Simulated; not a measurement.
# Bi (Im-3m): cell relaxations under several functionals from a Python script

Wanted for Bi (Im-3m): cell relaxations under several functionals.

Program: an electronic-structure code through its Python package. The levels of theory stand in the script. These are calculated values, not measurements.

## (1) Starting point

Symmetry: Im-3m, No. 229, cubic system. Conventional cell: a = 3.963 Å, b = 3.963 Å, c = 3.963 Å, α = 90.00°, β = 90.00°, γ = 90.00°. Bi (site symmetry m-3m) has 8 Bi at 3.43 Å as nearest neighbours.

No structure file is read: the coordinates are typed or built in the script.

## (2) The code

lattice.py

```python
import dft as az
import numpy as np

def edges_and_angles(cell):
    cell = np.asarray(cell)
    a, b, c = np.linalg.norm(cell, axis=1)
    cosines = cell[1] @ cell[2] / (b * c), cell[0] @ cell[2] / (a * c), cell[0] @ cell[1] / (a * b)
    return (a, b, c, *np.degrees(np.arccos(cosines)))


def main() -> None:
    lattice = az.Lattice.of(
        [-1.981431, 1.981431, 1.981431],
        [1.981431, -1.981431, 1.981431],
        [1.981431, 1.981431, -1.981431],
    )
    sites = [
        ('Bi', [0.0, 0.0, 0.0]),
    ]
    bi = az.Crystal(lattice=lattice)
    for symbol, position in sites:
        bi = bi.atom(symbol, position)

    calc = bi.calculation()
    calc = calc.occupations('Marzari-Vanderbilt')
    calc = calc.basis(470)
    calc = calc.kpoints(spacing=0.22)
    calc = calc.relax(cell=True, force_tolerance=0.03, max_steps=40)

    levels = [('r2scan', 'd4'), ('revpbe', 'd3bj'), ('pbesol', 'none'), ('r2scan', 'none')]
    print('level            a       b       c    alpha   beta  gamma  V/atom  steps')
    for name, dispersion in levels:
        seen = []
        run = calc.functional(name, dispersion=dispersion).session().plan()
        res = run.execute(on_event=lambda e: seen.append(e) if e['event'] == 'relax_step' else None)
        cell = res.lattice.cell_ang
        label = name if dispersion == 'none' else f'{name}+{dispersion}'
        print('{:13s} {:7.4f} {:7.4f} {:7.4f} {:6.2f} {:6.2f} {:6.2f}'.format(label, *edges_and_angles(cell)), f'{abs(np.linalg.det(cell)) / len(res.lattice.sites):7.3f} {len(seen):5d}')


if __name__ == '__main__':
    main()
```

## (3) The calls as engine input

The package turns the script's settings into the engine's input (first run):

```yaml
crystal:
  lattice:
    - [-1.981431, 1.981431, 1.981431]
    - [1.981431, -1.981431, 1.981431]
    - [1.981431, 1.981431, -1.981431]
  atoms:
    - { symbol: Bi, position: [0.0, 0.0, 0.0] }
basis:
  ecutwfc: 470.0
kpoints:
  mp_grid:
    kspacing: 0.22
hamiltonian:
  xc: r2scan
  dispersion: d4
scf:
  occupations:
    method: cold
relax:
  f_tol: 0.03
  max_steps: 40
  cell: {}
```

## (4) Launch

Started as:

```bash
$ python lattice.py
```

Log:

```text
level            a       b       c    alpha   beta  gamma  V/atom  steps
DeckWarning: basis.ecutwfc = 470 eV is below the records' recommended 500 eV, and the density's cutoff is lower with it unless basis.ecutrho_ratio is high enough to keep the records' density cutoff: compare with a run at a higher cutoff
r2scan+d4      3.4178  3.4178  3.4178 109.47 109.47 109.47  30.735     4
revpbe+d3bj    3.3755  3.3755  3.3755 109.47 109.47 109.47  29.607     5
pbesol         3.3933  3.3933  3.3933 109.47 109.47 109.47  30.077     6
r2scan         3.4350  3.4350  3.4350 109.47 109.47 109.47  31.199     3
```

(Warnings from the package without file and line.)

It took 27 s on 1 thread of Arm Neoverse V1, shared host; peak memory 0.47 GiB.

Lines on the test bed's own set-up are left out of the output.

## (5) The engine's runs

The 4 runs, in the order started:

```
run  functional  dispersion  energy (eV/atom)  final volume (Å³/atom)  pressure (GPa)  SCF cycles in all  CPU time (s)
  1      r2scan          d4       -12410.9950                   30.73           -0.01                 19           8.5
  2      revpbe        d3bj       -12408.4221                   29.61           -0.01                 20           4.9
  3      pbesol        none       -12241.9133                   30.08            0.00                 25             6
  4      r2scan        none       -12410.8174                   31.20           -0.04                 14           6.1
```

Energies are free energies F = E - TS of the smeared occupations. Totals hang on method, basis and potentials, so only like runs compare.

## (6) How the relaxation of run 1 went

The steps of the relaxation:

```
step  energy from step 1 (eV/cell)  largest force component (eV/Å)  pressure (GPa)  volume (Å³)
   1                        0.0000                          0.0000           -0.74        31.12
   2                       -0.0009                          0.0000            0.26        30.60
   3                       -0.0010                          0.0000           -0.01        30.73
   4                       -0.0009                          0.0000           -0.01        30.73
```

Step 1 is the start. Step 4 repeats the geometry before it on a plane-wave basis chosen anew for that cell, so its energy need not be comparable with the rows above. The cutoff lies under the recommended one, as the log warns, so the cell and pressures carry a basis error.

Lengths and angles in the start's conventional setting:

|  | before | after | change |
| --- | --- | --- | --- |
| a (Å) | 3.963 | 3.947 | -0.4 % |
| b (Å) | 3.963 | 3.947 | -0.4 % |
| c (Å) | 3.963 | 3.947 | -0.4 % |
| volume (Å³/atom) | 31.12 | 30.73 | -1.2 % |
| shortest distance (Å) | 3.432 | 3.418 | -0.4 % |
| space group (0.01 Å) | Im-3m | Im-3m | same |

The run keeps the 48 symmetry operations of the start, so it could not have lowered the symmetry.

## (7) How the relaxation of run 4 went

The steps of the relaxation:

```
step  E - E(step 1) (eV/cell)  largest force component (eV/Å)  pressure (GPa)  volume (Å³)
   1                   0.0000                          0.0000            0.12        31.12
   2                   0.0000                          0.0000           -0.04        31.20
   3                   0.0000                          0.0000           -0.04        31.20
```

Step 1 is the start. Step 3 repeats the geometry before it on a plane-wave basis chosen anew for that cell, so its energy need not be comparable with the rows above. The cutoff lies under the recommended one, as the log warns, so the cell and pressures carry a basis error.

Lengths and angles in the start's conventional setting:

|  | before | after | change |
| --- | --- | --- | --- |
| a (Å) | 3.963 | 3.966 | +0.1 % |
| b (Å) | 3.963 | 3.966 | +0.1 % |
| c (Å) | 3.963 | 3.966 | +0.1 % |
| volume (Å³/atom) | 31.12 | 31.20 | +0.3 % |
| shortest distance (Å) | 3.432 | 3.435 | +0.1 % |
| space group (0.01 Å) | Im-3m | Im-3m | same |

The run keeps the 48 symmetry operations of the start, so it could not have lowered the symmetry.

## (8) Summary of results

```
                               quantity                 value
                          runs compared                     4
Bi (run 1): relaxed volume, space group  30.73 Å³/atom, Im-3m
Bi (run 2): relaxed volume, space group  29.61 Å³/atom, Im-3m
Bi (run 3): relaxed volume, space group  30.08 Å³/atom, Im-3m
Bi (run 4): relaxed volume, space group  31.20 Å³/atom, Im-3m
```

**Reading.** Runs 1, 4: each has a cutoff under the recommended one, so what rests on them isn't a property of the system. From smallest to largest: revPBE+D3BJ (29.61 Å³ an atom, -4.9 % against the start), PBEsol (30.08 Å³ an atom, -3.3 % against the start), r2SCAN+D4 (30.73 Å³ an atom, -1.2 % against the start) and r2SCAN (31.20 Å³ an atom, +0.3 % against the start). The spread is 5.4 % in volume. What to keep in mind:
- The cutoff lies under the one recommended for these potentials in some of the runs.
- The mesh is modest for a metal, so energies can be off by several to tens of meV an atom and pressures by half a GPa or more; differences at equal mesh fare better.
- Edges and angles that the script prints are those of the cell as typed, here a primitive one.
- Spin-orbit coupling, which matters for elements this heavy, is left out.
- This isn't the structure that Bi takes at ambient conditions.
